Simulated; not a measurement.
# MgTi: trial inputs, part 2 of 2

Aim: change settings of a sound input for MgTi at random, sound and unsound, see how each run ends, and step back from each failure until it runs.

DFT PBE, scalar-relativistic, plane waves, PAW for the reference; the trials change it, as their inputs show. The steps go on from the part before.

These settings were drawn at random to show what each does; none of the numbers is a converged property of the crystal.

The input of step 2, to which the differences refer:

```yaml
crystal:
  lattice:
    - [2.8943431265, 0.0, 0.0]
    - [-1.4471715632, 2.5065746748, 0.0]
    - [0.0, 0.0, 5.258921]
  atoms:
    - { symbol: Mg, position: [0.0, 0.0, 0.0] }
    - { symbol: Ti, position: [0.66666667, 0.33333333, 0.5] }
basis:
  ecutwfc: 420
kpoints:
  mp_grid: { grid: [6, 6, 4] }
hamiltonian:
  xc: pbe
scf:
  occupations: { method: gaussian, width: 0.1 }
output:
  forces: true
  stress: true
  eigenvalues: true
```

## (9) Trial 6

input.yaml reads:

```yaml
crystal:
  lattice:
    - [2.8943431265, 0.0, 0.0]
    - [-1.4471715632, 2.5065746748, 0.0]
    - [0.0, 0.0, 5.258921]
  atoms:
    - { symbol: Mg, position: [0.0, 0.0, 0.0] }
    - { symbol: Ti, position: [0.6666666667, 0.3333333333, 0.5] }
basis:
  ecutwfc: 500
kpoints:
  mp_grid: { grid: [6, 2, 1] }
hamiltonian:
  xc: r2scan
  functional: pbe
scf:
  occupations: { method: gaussian, width: 0.1 }
  mixing: { preconditioner: none }
  initial_density: { chi_scale: 0, normalization: atom }
  eigensolver: { real_solve: false }
  max_iter: 77
output:
  forces: true
  stress: true
  eigenvalues: true
```

Launch:

```sh
> dft run input.yaml --threads 1 --pin off --max-ram 1331MiB --backend cpu --events-out ev --progress --plain --runs-dir out
```

Output:

```text
Error: YAML parse error: error: line 15 column 3: unknown field `functional`, expected one of xc, dispersion, noncollinear_xc, pseudopotentials, hubbard, deformation_potential_offset, integrals
  --> <input>:15:3
   |
13 | hamiltonian:
14 |   xc: r2scan
15 |   functional: pbe
   |   ^ unknown field `functional`, expected one of xc, dispersion, noncollinear_xc, pseudopotentials, hubbard, deformation_potential_offset, integrals
16 | scf:
17 |   occupations: { method: gaussian, width: 0.1 }
   |
```

It took 0.02 s on 1 thread, shared host; peak memory 0.04 GiB.

The program refuses the input.

## (10) Trial 6, without the unknown key

Changes to input.yaml since step 9:

```diff
@@ -14,3 +14,2 @@
   xc: r2scan
-  functional: pbe
 scf:
```

Launch:

```sh
> dft run input.yaml --threads 1 --pin off --max-ram 1331MiB --backend cpu --events-out ev --progress --plain --runs-dir out
```

Output, shortened:

```text
Warning: crystal.symmetry: narrowed to the stabiliser of the k-point mesh — unitary ops 12 → 4; excluded 8 operations that carry a point of the 6×2×1 mesh (shift [0, 0, 0]) off the mesh (the run samples exactly the mesh kpoints.mp_grid names, as under crystal.symmetry.detect: false, and [...]
Warning: RAYON_NUM_THREADS=1 ignored (pool sized by the plan → 1); use --threads N
[...]
Pseudopotentials: kind: paw
Pseudopotential: Mg, paw, valence charge 10, recommended cutoff 500 eV (meta_gga), Mg.paw
Pseudopotential: Ti, paw, valence charge 12, recommended cutoff 500 eV (meta_gga), Ti.paw
Functional definition: r2SCAN
[...]
Crystal: 2 atoms, lattice volume = 38.153 Å³
Basis set: ecut = 500 eV, 931 PW (Γ), exchange–correlation on 96×96×160 points (64 copies of the dense FFT grid, shifted against one another)
Bands: 15, of which v1, the nominal top of the filled ones, is band 11 counted from 1 (10 counted from 0)
Symmetry: 4 space group operations
k-points: 6 of 12 (time reversal used)
[...]
SCF iter   1: F=—  HF=-4430.817636 eV  |F-HF|=—  |Δ(HF+E_count)|=         —  Δρ=3.87e-2  dr2=1.29e0  dr2_τ=1.25e-2  ethr=3.10e-3  ⟨swp⟩=5.0  Hψ=402  notcnv=0
[...]
SCF iter   9: F=-4430.566626 eV  HF=-4430.566626 eV  |F-HF|=2.84e-9  |Δ(HF+E_count)|=   2.11e-8  Δρ=4.52e-6  dr2=7.68e-9  dr2_τ=5.08e-10  ethr=4.55e-10  ⟨swp⟩=5.8  Hψ=400  notcnv=0
[...]
SCF converged after 9 iterations
Free energy (F): -4430.566626 eV
[...]
E sigma→0 (E₀):  -4430.566204 eV
Entropy (-TS):   -0.000843 eV (-0.422 meV/atom)
Fermi energy:    8.796651 eV
[...]
--- Forces (eV/Å), atoms counted from 1 ---
  atom   1  Mg    -0.06395794    -0.03692613    -0.00000000
  atom   2  Ti     0.06398520     0.03694188     0.00000000
[...]
--- Stress (GPa, compression-positive) ---
       -5.924235       1.565496      -0.000000
        1.565496      -7.731914       0.000000
       -0.000000       0.000000      -1.543443
  P = ⅓ Tr σ = -5.0665 GPa (-50.665 kbar)
--- Band table (eV; the first three rows and the last of 6) ---
  k-point 0: bands = ["-68.7803", "-49.7780", "-33.8764", "-33.8558", "-33.8308", "-24.9792", "-24.7932", "-24.5422", "2.2150", "6.9969", "7.8048", "10.5252", "10.6690", "12.0711", "12.2457"]
[...]
```

Wall time 5.2 s (1 thread of an x86-64 CPU, shared host); peak memory 0.37 GiB.

The run converges in 9 SCF iterations on 6 irreducible k-points: pressure -5.07 GPa, largest force 0.074 eV/Å, gap between the k-points 0.39 eV. It warns that the mesh lowers the symmetry.

## (11) Trial 7

input.yaml reads:

```yaml
crystal:
  lattice:
    - [2.8943431265, 0.0, 0.0]
    - [-1.4471715632, 2.5065746748, 0.0]
    - [0.0, 0.0, 5.258921]
  atoms:
    - { symbol: Mg, position: [0.0, 0.0, 0.0] }
    - { symbol: Ti, position: [0.6666666667, 0.3333333333, 0.5] }
basis:
  ecutwfc: "11 Ha"
kpoints:
  mp_grid: { grid: [6, 6, 4] }
hamiltonian:
  xc: pbe
scf:
  occupations: { method: gaussian, width: "0.02 Ry" }
output:
  forces: true
  stress: true
  eigenvalues: true
```

Launch:

```sh
> dft run input.yaml --threads 1 --pin off --max-ram 1331MiB --backend cpu --events-out ev --progress --plain --runs-dir out
```

Output, shortened:

```text
Warning: basis.ecutwfc = 299.325248705868 eV is below the records' recommended 420 eV, and the density's cutoff is lower with it unless basis.ecutrho_ratio is high enough to keep the records' density cutoff: compare with a run at a higher cutoff
Warning: RAYON_NUM_THREADS=1 ignored (pool sized by the plan → 1); use --threads N
[...]
Pseudopotentials: kind: paw
Pseudopotential: Mg, paw, valence charge 10, recommended cutoff 420 eV (normal), Mg.paw
Pseudopotential: Ti, paw, valence charge 12, recommended cutoff 420 eV (normal), Ti.paw
Functional definition: PBE
[...]
Crystal: 2 atoms, lattice volume = 38.153 Å³
Basis set: ecut = 299.325248705868 eV, 429 PW (Γ), exchange–correlation on 36×36×60 points (8 copies of the dense FFT grid, shifted against one another)
Bands: 15, of which v1, the nominal top of the filled ones, is band 11 counted from 1 (10 counted from 0)
Symmetry: 12 space group operations
Space group: P-6m2 (ITA 187), of the structure as read, at distance tolerance 3.4e-5 Å
[...]
SCF iter   7: F=-4422.923877 eV  HF=-4422.923877 eV  |F-HF|=1.02e-9  |Δ(HF+E_count)|=   4.23e-9  Δρ=2.14e-6  dr2=9.08e-10  ethr=3.84e-10  ⟨swp⟩=2.7  Hψ=1119  notcnv=0
the search or the solves at the SCF's close seem to have found levels that the self-consistency loop had missed (the run counts 1). By its estimate they hold under 1e-12 electrons; where the run keeps them, the occupations were computed again with them
[...]
SCF converged after 7 iterations
Free energy (F): -4422.923877 eV
[...]
E sigma→0 (E₀):  -4422.873829 eV
Entropy (-TS):   -0.100095 eV (-50.048 meV/atom)
Fermi energy:    9.416758 eV
[...]
--- Forces (eV/Å), atoms counted from 1 ---
  atom   1  Mg     0.00000000     0.00000000     0.00000000
  atom   2  Ti    -0.00000000    -0.00000000    -0.00000000
[...]
--- Stress (GPa, compression-positive) ---
        1.632994      -0.000000       0.000000
       -0.000000       1.632994       0.000000
        0.000000       0.000000      -0.753148
  P = ⅓ Tr σ = 0.8376 GPa (8.376 kbar)
--- Band table (eV; the first three rows and the last of 21) ---
  k-point 0: bands = ["-65.9008", "-47.3593", "-32.6376", "-32.6376", "-32.6107", "-23.6784", "-23.2723", "-23.2723", "2.6371", "7.0831", "8.0337", "10.5733", "10.5733", "12.0280", "12.0280"]
[...]
```

Run time: 2.6 s. Hardware: 1 thread of an x86-64 CPU, shared host; peak memory 0.3 GiB.

The run converges in 7 SCF iterations on 21 irreducible k-points: energy 69.9 meV per atom above the reference, pressure 0.84 GPa, no gap on the mesh. It warns that the cutoff lies under the recommended one.

## (12) Trial 8

input.yaml reads:

```yaml
crystal:
  lattice:
    - [2.8943431265, 0.0, 0.0]
    - [-1.4471715632, 2.5065746748, 0.0]
    - [0.0, 0.0, 5.258921]
  atoms:
    - { symbol: Mg, position: [0.0, 0.0, 0.0] }
    - { symbol: Ti, position: [0.6666666667, 0.3333333333, 0.5] }
basis:
  ecutwfc: -300
kpoints:
  mp_grid: { grid: [6, 6, 4] }
hamiltonian:
  xc: pbe
scf:
  occupations: { method: gaussian, width: 0.1 }
  max_iter: 60
output:
  forces: true
  stress: true
  eigenvalues: true
accuracy: high
magnetization:
  spin_polarized: true
  initial_magnetization: 1.0
  spin_locking: { lock_magnetization: hard }
```

Launch:

```sh
> dft run input.yaml --threads 1 --pin off --max-ram 1331MiB --backend cpu --events-out ev --progress --plain --runs-dir out
```

Output:

```text
Error: invalid value for `basis.ecutwfc`: must be finite and > 0; got -300 eV
```

It took 0.16 s on 1 thread, shared host; peak memory 0.08 GiB.

The program refuses the input.

## (13) Trial 8, with the wavefunction cutoff set back

Changes to input.yaml since step 12:

```diff
@@ -9,3 +9,3 @@
 basis:
-  ecutwfc: -300
+  ecutwfc: 420
 kpoints:
```

Launch:

```sh
> dft run input.yaml --threads 1 --pin off --max-ram 1331MiB --backend cpu --events-out ev --progress --plain --runs-dir out
```

Output, shortened:

```text
Warning: output.stress: scf.convergence.dr2_threshold = 1e-7 eV (the SCF's general default) is looser than the 2e-10 eV advised for a printed stress (1e-10 eV for each atom of the cell: 2). What an SCF threshold leaves in a stress goes as its square root, and in the free energy as the [...]
Warning: RAYON_NUM_THREADS=1 ignored (pool sized by the plan → 1); use --threads N
[...]
Pseudopotentials: kind: paw
Pseudopotential: Mg, paw, valence charge 10, recommended cutoff 420 eV (normal), Mg.paw
Pseudopotential: Ti, paw, valence charge 12, recommended cutoff 420 eV (normal), Ti.paw
Functional definition: PBE
[...]
Crystal: 2 atoms, lattice volume = 38.153 Å³
Basis set: ecut = 420 eV, 737 PW (Γ), exchange–correlation on 48×48×90 points (8 copies of the dense FFT grid, shifted against one another)
Bands: 16, of which v1, the nominal top of the filled ones, is band 11 counted from 1 (10 counted from 0)
Symmetry: 12 space group operations
Space group: P-6m2 (ITA 187), of the structure as read, at distance tolerance 3.4e-5 Å
[...]
Magnetization: 1.0000 μB (11.5000 up, 10.5000 down)
Absolute magnetization: 1.0063 μB (∫|ρ↑−ρ↓|, with the PAW one-centre terms)
Spin contamination: 0.0034 ħ² per cell (⟨S²⟩ above its minimum at these occupations)
Per-site moments (μB) at R_I (Å): [(0.041969633574138694, 1.1939165396769926), (0.6588047819614593, 1.1939165396769926)]
Free energy (F): -4422.978849 eV
[...]
E sigma→0 (E₀):  -4422.969634 eV
Entropy (-TS):   -0.018429 eV (-9.215 meV/atom)
Fermi energy:    9.397696 (↑ 9.517081, ↓ 9.278310) eV
[...]
--- Forces (eV/Å), atoms counted from 1 ---
  atom   1  Mg     0.00000000     0.00000000     0.00000000
  atom   2  Ti    -0.00000000    -0.00000000    -0.00000000
[...]
--- Stress (GPa, compression-positive) ---
        3.907394      -0.000000      -0.000000
       -0.000000       3.907394       0.000000
       -0.000000       0.000000      -2.249666
  P = ⅓ Tr σ = 1.8550 GPa (18.550 kbar)
--- Band table (eV; the first three rows and the last of 42) ---
  k-point 0 ↑: bands = ["-65.8427", "-47.6064", "-32.5799", "-32.5799", "-32.5554", "-23.9064", "-23.5526", "-23.5526", "2.5009", "6.7398", "7.8845", "10.1930", "10.1930", "11.7935", "11.7935", "12.0105"]
[...]
```

Wall time 6.8 s (1 thread of an x86-64 CPU, shared host); peak memory 0.34 GiB.

The run converges in 11 SCF iterations on 21 irreducible k-points: energy 22.0 meV per atom above the reference, pressure 1.86 GPa, no gap on the mesh, cell moment 1.00 μB.

## (14) Summary of the trials

The summary covers parts 1 to 2.

```
trial                                                                                        keys drawn  first outcome                 set back  last run, energy against the reference (per atom)  its CPU time
    1                                                                                   the occupations      converged                     none                                           13.3 meV         2.5 s
    2  the Hubbard term, the k-points, the outputs asked, the symmetry keys, the grid and accuracy keys        refused        the symmetry keys                                                n/a         2.3 s
    3                                                                                        the mixing        refused               the mixing                                                n/a   under 0.1 s
    4                                                                                      the k-points      converged                     none                                           -123 meV         2.3 s
    5                                                                        the solver, the functional      converged                     none                                                n/a         3.5 s
    6                              the k-points, the mixing, the solver, an unknown key, the functional        refused           an unknown key                                                n/a         5.2 s
    7                                                          the wavefunction cutoff, the occupations      converged                     none                                           69.9 meV         2.5 s
    8            the wavefunction cutoff, the SCF limits, the spin settings, the grid and accuracy keys        refused  the wavefunction cutoff                                           22.0 meV         6.6 s
```

Of the 8 drawn inputs in this table 4 converged at once. Energies (at zero smearing) are compared only where functional, U, dispersion, potentials, charge, fields and number of atoms are the reference's. The inputs are trials, many of them unsound on purpose. Their numbers show the effect of the settings and aren't properties of the material.
